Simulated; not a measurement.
**Cl6GeH2Si2: single points with varied inputs**

Aim: run Cl6GeH2Si2 under a spread of inputs, and see what each costs and gives.

Program: an electronic-structure code, Gaussian basis. Level of theory: the settings change from run to run. These are calculated values, not measurements.

## Step 1: The relaxed structure

An earlier PBE0-D4 in a triple-zeta def2 set relaxation fixed the geometry.

SMILES `Cl[Si](Cl)(Cl)[GeH2][Si](Cl)(Cl)Cl`, 11 atoms, charge 0, spin multiplicity 1.

Atoms are counted from 1 here; the program's logs count them from 0.

Bond lengths: Cl1–Si2 2.041 Å, Si2–Cl3 2.038 Å, Si2–Cl4 2.038 Å, Si2–Ge5 2.373 Å, Ge5–Si6 2.373 Å, Ge5–H10 1.535 Å, Ge5–H11 1.535 Å, Si6–Cl7 2.041 Å, Si6–Cl8 2.038 Å, Si6–Cl9 2.038 Å. Angles: Cl1–Si2–Cl3 108.5°, Cl1–Si2–Cl4 108.5°, Cl1–Si2–Ge5 110.2°, Cl3–Si2–Cl4 108.7°, Cl3–Si2–Ge5 110.4°, Cl4–Si2–Ge5 110.4°, Si2–Ge5–Si6 109.8°, Si2–Ge5–H10 109.2°, Si2–Ge5–H11 109.1°, Si6–Ge5–H10 109.2°, Si6–Ge5–H11 109.1°, H10–Ge5–H11 110.4°, Ge5–Si6–Cl7 110.2°, Ge5–Si6–Cl8 110.4°, Ge5–Si6–Cl9 110.4°, Cl7–Si6–Cl8 108.5°, Cl7–Si6–Cl9 108.5°, Cl8–Si6–Cl9 108.7°.

## Step 2: BCCD(T)/STO-3G

Set apart from the defaults: multiplicity 3, restricted open-shell orbitals, atoms shaken by 0.15 Å.

Contents of in.yaml:

```yaml
crystal:
  periodic: [false, false, false]
  atoms:
    - {symbol: Cl, position_ang: [-2.505943, -2.451106, -1.170029]}
    - {symbol: Si, position_ang: [-1.469953, -1.469044, 0.308447]}
    - {symbol: Cl, position_ang: [-2.189995, -0.686289, 1.508236]}
    - {symbol: Cl, position_ang: [-0.133995, -2.769772, 0.911882]}
    - {symbol: Ge, position_ang: [0.053046, 0.125242, -0.600583]}
    - {symbol: Si, position_ang: [1.296994, 1.183039, 0.496049]}
    - {symbol: Cl, position_ang: [2.366221, 2.931473, -0.580099]}
    - {symbol: Cl, position_ang: [0.252840, 2.165818, 1.970587]}
    - {symbol: Cl, position_ang: [2.547850, -0.026181, 1.558545]}
    - {symbol: H, position_ang: [1.033253, -0.307529, -2.197424]}
    - {symbol: H, position_ang: [-0.932691, 1.179563, -1.811620]}
basis:
  gaussian: {orbitals: STO-3G}
magnetization: {spin_polarized: false, initial_magnetization: 2}
hamiltonian: {xc: {name: HF}}
correlation: {method: bccd_t}
```

Command:

```
> dft run in.yaml --threads 4 --pin off --events-out ev --progress --plain --max-ram 46080MiB --backend cuda --devices 0, --max-vram 37GiB
```

Log, shortened:

```text
Functional definition: HF
  name "HF"
  cite "Fock, Z. Phys. 61, 126 (1930) doi:10.1007/BF01340294"
  parent pbe
[...]
995 factors; integrals over basis functions are off by at most 2.9e-5 eV
[...]
mean field -145618.97871556 eV, -5351.3987637080 hartree, gradient 1.3e-6 eV, S^2 2.000000; 12 other end points of the search recorded, 0 dependent functions left out
[...]
determinant -145618.97871556 eV, -5351.3987637080 hartree, with singles and doubles -145623.44518730 eV, -5351.5629035170 hartree
determinant -145618.54474322 eV, -5351.3828155188 hartree, with singles and doubles -145623.16355296 eV, -5351.5525536458 hartree
determinant -145618.51479550 eV, -5351.3817149602 hartree, with singles and doubles -145623.16036553 eV, -5351.5524365098 hartree
determinant -145618.48129698 eV, -5351.3804839124 hartree, with singles and doubles -145623.12129378 eV, -5351.5510006496 hartree
determinant -145617.85508149 eV, -5351.3574709173 hartree, with singles and doubles -145623.54488035 eV, -5351.5665671689 hartree
determinant -145618.97871556 eV, -5351.3987637080 hartree, with singles and doubles -145623.56929348 eV, -5351.5674643349 hartree
determinant -145618.54474322 eV, -5351.3828155188 hartree, with singles and doubles -145623.50670892 eV, -5351.5651643949 hartree
determinant -145618.51479550 eV, -5351.3817149602 hartree, with singles and doubles -145623.16377083 eV, -5351.5525616523 hartree
determinant -145618.48129698 eV, -5351.3804839124 hartree, with singles and doubles -145623.12214479 eV, -5351.5510319237 hartree
determinant -145617.85508149 eV, -5351.3574709173 hartree, with singles and doubles -145623.56866786 eV, -5351.5674413438 hartree
[...]
49 core orbitals not correlated: weight in the atoms' cores, before any rotation towards them, 0.999 or more for the frozen orbitals, at most 0.000 for the correlated occupied ones
reference -145617.85508149 eV, -5351.3574709175 hartree; 34, 32 occupied and 9, 11 virtual orbitals, 995 factors
second order -3.69707858 eV of doubles, -0.33690104 eV of singles
cycle   1  -5.77047254 eV  change   -5.7e-2 eV  update   2.9e-2
[...]
cycle  14  -5.70399511 eV  change   -1.7e-7 eV  update   6.3e-5
perturbative correction -0.17347735 eV, -0.0063751752 hartree
Total energy: -145623.73255395 eV, -5351.5734640467 hartree
```

It took 13 s on 1 × H100 (card shared with other runs) with 4 threads of AMD EPYC 7R13, shared host; peak host memory 0.88 GiB.

## Step 3: SVWN5/cc-pVTZ-DK

Options: atoms shaken by 0.15 Å.

Contents of in.yaml:

```yaml
crystal:
  periodic: [false, false, false]
  atoms:
    - {symbol: Cl, position_ang: [-2.621538, -2.288669, -1.175292]}
    - {symbol: Si, position_ang: [-1.323643, -1.366570, -0.121983]}
    - {symbol: Cl, position_ang: [-2.485821, -0.703537, 1.511564]}
    - {symbol: Cl, position_ang: [-0.154112, -2.827688, 0.671184]}
    - {symbol: Ge, position_ang: [-0.183932, 0.312047, -0.989247]}
    - {symbol: Si, position_ang: [1.504010, 1.046865, 0.636990]}
    - {symbol: Cl, position_ang: [2.539238, 2.750616, -0.387495]}
    - {symbol: Cl, position_ang: [0.225326, 2.028436, 2.007218]}
    - {symbol: Cl, position_ang: [2.659081, -0.190639, 1.296332]}
    - {symbol: H, position_ang: [0.711978, -0.505419, -2.057605]}
    - {symbol: H, position_ang: [-0.796140, 1.439788, -1.544021]}
basis:
  gaussian: {orbitals: cc-pVTZ-DK}
hamiltonian: {xc: {name: SVWN5}}
```

Launched as before.

Log:

```text
Functional definition: SVWN5
  name "SVWN5"
  cite "Dirac, Proc. Camb. Phil. Soc. 26, 376 (1930) doi:10.1017/S0305004100016108"
  cite "Slater, Phys. Rev. 81, 385 (1951) doi:10.1103/PhysRev.81.385"
  cite "Vosko, Wilk & Nusair, Can. J. Phys. 58, 1200 (1980) doi:10.1139/p80-159"
  exchange = slater_x
  correlation = vwn5_c
2699 factors; their error is unknown
mean field evaluation 1: about -147912.7552 eV, gradient 3.5e1 eV
mean field evaluation 2: about -147912.4464 eV, gradient 3.6e1 eV
mean field evaluation 4: about -147915.3414 eV, gradient 2.7e0 eV
mean field evaluation 8: about -147915.3607 eV, gradient 4.6e-2 eV
mean field evaluation 16: about -147915.2509 eV, gradient 2.2e-4 eV
mean field -147915.25088572 eV, -5435.7852094920 hartree, gradient 3.4e-5 eV, S^2 0.000000; 0 other end points of the search recorded, 0 dependent functions left out
reference -147915.25093689 eV, -5435.7852113728 hartree; 82, 82 occupied and 261, 261 virtual orbitals, 2699 factors
Total energy: -147915.25093689 eV, -5435.7852113728 hartree
Relativity: scalar
```

Run time: 3.4 s. Hardware: 1 × H100 (card shared with other runs) with 4 threads of AMD EPYC 7R13, shared host; peak host memory 0.93 GiB.

## Step 4: rPW86-PBE/aug-cc-pVDZ

This run has D4 dispersion.

Contents of in.yaml:

```yaml
crystal:
  periodic: [false, false, false]
  atoms:
    - {symbol: Cl, position_ang: [-2.565221, -2.355220, -1.299463]}
    - {symbol: Si, position_ang: [-1.341152, -1.436791, 0.050690]}
    - {symbol: Cl, position_ang: [-2.494936, -0.605876, 1.510304]}
    - {symbol: Cl, position_ang: [-0.136336, -2.846333, 0.895439]}
    - {symbol: Ge, position_ang: [-0.038724, 0.230438, -1.024169]}
    - {symbol: Si, position_ang: [1.379674, 1.287293, 0.557747]}
    - {symbol: Cl, position_ang: [2.512849, 2.717901, -0.355489]}
    - {symbol: Cl, position_ang: [0.274516, 2.173873, 2.022226]}
    - {symbol: Cl, position_ang: [2.627164, -0.075500, 1.417160]}
    - {symbol: H, position_ang: [0.821557, -0.426364, -2.112553]}
    - {symbol: H, position_ang: [-0.973992, 1.279477, -1.641292]}
basis:
  gaussian: {orbitals: aug-cc-pVDZ}
hamiltonian: {xc: {name: rPW86-PBE}, dispersion: d4}
```

Command:

```
> dft run in.yaml --threads 4 --pin off --events-out ev --progress --plain --max-ram 46080MiB --backend cpu
```

Log:

```text
Functional definition: rPW86-PBE
  name "rPW86-PBE"
  cite "Murray, Lee & Langreth, J. Chem. Theory Comput. 5, 2754 (2009) doi:10.1021/ct900365q"
  cite "Perdew, Burke & Ernzerhof, Phys. Rev. Lett. 77, 3865 (1996) doi:10.1103/PhysRevLett.77.3865"
  parent pbe
  exchange = rpw86_x
  correlation = pbe_c
3173 factors; their error is unknown
mean field evaluation 1: about -147547.8219 eV, gradient 2.8e1 eV
mean field evaluation 2: about -147548.2629 eV, gradient 2.6e1 eV
mean field evaluation 4: about -147550.1584 eV, gradient 2.2e0 eV
mean field evaluation 8: about -147550.1745 eV, gradient 1.2e-1 eV
mean field evaluation 16: about -147550.0478 eV, gradient 1.3e-4 eV
mean field -147550.04778599 eV, -5422.3642431208 hartree, gradient 3.7e-5 eV, S^2 0.000000; 0 other end points of the search recorded, 0 dependent functions left out
reference -147550.04799168 eV, -5422.3642506798 hartree; 82, 82 occupied and 188, 188 virtual orbitals, 3173 factors
Total energy: -147550.84345159 eV, -5422.3934832923 hartree
```

Wall time 22 s (4 threads of AMD EPYC 7R13, shared host); peak memory 1.1 GiB.

## Step 5: SPW92/cc-pVTZ

This run has multiplicity 3, restricted open-shell orbitals.

in.yaml: that of step 4 with these lines changed.

```diff
@@ -15,3 +15,5 @@
 basis:
-  gaussian: {orbitals: aug-cc-pVDZ}
-hamiltonian: {xc: {name: rPW86-PBE}, dispersion: d4}
+  gaussian: {orbitals: cc-pVTZ}
+magnetization: {spin_polarized: false, initial_magnetization: 2}
+hamiltonian: {xc: {name: SPW92}}
+output: {forces: true}
```

Command:

```
> dft run in.yaml --threads 4 --pin off --events-out ev --progress --plain --max-ram 46080MiB --backend cuda --devices 0, --max-vram 37GiB
```

Log, shortened:

```text
Functional definition: SPW92
  name "SPW92"
  cite "Dirac, Proc. Camb. Phil. Soc. 26, 376 (1930) doi:10.1017/S0305004100016108"
  cite "Slater, Phys. Rev. 81, 385 (1951) doi:10.1103/PhysRev.81.385"
  cite "Perdew & Wang, Phys. Rev. B 45, 13244 (1992) doi:10.1103/PhysRevB.45.13244"
[...]
2665 factors; their error is unknown
[...]
mean field -147060.22654757 eV, -5404.3636446215 hartree, gradient 2.3e-5 eV, S^2 2.000000; 10 other end points of the search recorded, 0 dependent functions left out
[...]
reference -147060.22660048 eV, -5404.3636465659 hartree; 83, 81 occupied and 260, 262 virtual orbitals, 2665 factors
Total energy: -147060.22660048 eV, -5404.3636465659 hartree
Atom 0 at    -2.565221    -2.355220    -1.299463 Å, force    -1.184597    -0.971190    -1.003961 eV/Å
Atom 1 at    -1.341152    -1.436791     0.050690 Å, force     0.005501    -0.132212     0.501639 eV/Å
Atom 2 at    -2.494936    -0.605876     1.510304 Å, force     0.059706     0.270717     0.166169 eV/Å
Atom 3 at    -0.136336    -2.846333     0.895439 Å, force     0.304979     0.038654     0.103414 eV/Å
Atom 4 at    -0.038724     0.230438    -1.024169 Å, force     0.002771    -0.023803     0.114400 eV/Å
Atom 5 at     1.379674     1.287293     0.557747 Å, force     0.034599    -0.096483     0.508457 eV/Å
Atom 6 at     2.512849     2.717901    -0.355489 Å, force     1.123700     1.326346    -0.576682 eV/Å
Atom 7 at     0.274516     2.173873     2.022226 Å, force    -0.297029    -0.084449     0.101833 eV/Å
Atom 8 at     2.627164    -0.075500     1.417160 Å, force    -0.052273    -0.315853     0.035645 eV/Å
Atom 9 at     0.821557    -0.426364    -2.112553 Å, force     0.043057    -0.045558     0.013832 eV/Å
Atom 10 at    -0.973992     1.279477    -1.641292 Å, force    -0.040415     0.033831     0.035253 eV/Å
Dipole moment:    -0.007874     0.041906    -0.183022 e Å
```

It took 37 s on 1 × H100 (card shared with other runs) with 4 threads of AMD EPYC 7R13, shared host; peak host memory 1.1 GiB.

Largest force 1.832 eV/Å, dipole 0.90 D.

## Step 6: PBE/aug-pcseg-2

Set apart from the defaults: relativity set to scalar.

in.yaml: that of step 5 with these lines changed.

```diff
@@ -15,5 +15,4 @@
 basis:
-  gaussian: {orbitals: cc-pVTZ}
-magnetization: {spin_polarized: false, initial_magnetization: 2}
-hamiltonian: {xc: {name: SPW92}}
+  gaussian: {orbitals: aug-pcseg-2}
+hamiltonian: {xc: {name: PBE}, pseudopotentials: {relativity: scalar}}
 output: {forces: true}
```

Launched as before.

Log, shortened:

```text
Functional definition: PBE
  name "PBE"
  cite "Perdew, Burke & Ernzerhof, Phys. Rev. Lett. 77, 3865 (1996) doi:10.1103/PhysRevLett.77.3865"
  parent pbe
[...]
3141 factors; their error is unknown
[...]
mean field -148115.49608270 eV, -5443.1440847502 hartree, gradient 5.6e-5 eV, S^2 0.000000; 0 other end points of the search recorded, 0 dependent functions left out
[...]
reference -148115.49618347 eV, -5443.1440884532 hartree; 82, 82 occupied and 423, 423 virtual orbitals, 3141 factors
Total energy: -148115.49618347 eV, -5443.1440884532 hartree
Relativity: scalar
Atom 0 at    -2.565221    -2.355220    -1.299463 Å, force    -0.211971    -0.156009    -0.243191 eV/Å
Atom 1 at    -1.341152    -1.436791     0.050690 Å, force     0.115688     0.155407    -0.122038 eV/Å
Atom 2 at    -2.494936    -0.605876     1.510304 Å, force    -0.211881     0.139150     0.251847 eV/Å
Atom 3 at    -0.136336    -2.846333     0.895439 Å, force     0.203645    -0.256258     0.142946 eV/Å
Atom 4 at    -0.038724     0.230438    -1.024169 Å, force    -0.006025     0.032647    -0.143738 eV/Å
Atom 5 at     1.379674     1.287293     0.557747 Å, force    -0.128300    -0.089037    -0.167363 eV/Å
Atom 6 at     2.512849     2.717901    -0.355489 Å, force     0.195075     0.249528    -0.167895 eV/Å
Atom 7 at     0.274516     2.173873     2.022226 Å, force    -0.186858     0.165591     0.255765 eV/Å
Atom 8 at     2.627164    -0.075500     1.417160 Å, force     0.228407    -0.230554     0.148814 eV/Å
Atom 9 at     0.821557    -0.426364    -2.112553 Å, force    -0.032092     0.026245     0.031351 eV/Å
Atom 10 at    -0.973992     1.279477    -1.641292 Å, force     0.034312    -0.036709     0.013502 eV/Å
Dipole moment:    -0.009955     0.053179    -0.232036 e Å
```

It took 7 s on 1 × H100 (card shared with other runs) with 4 threads of AMD EPYC 7R13, shared host; peak host memory 1.2 GiB.

Largest force 0.358 eV/Å, dipole 1.14 D.

(Part 1 of 2 ends here.)
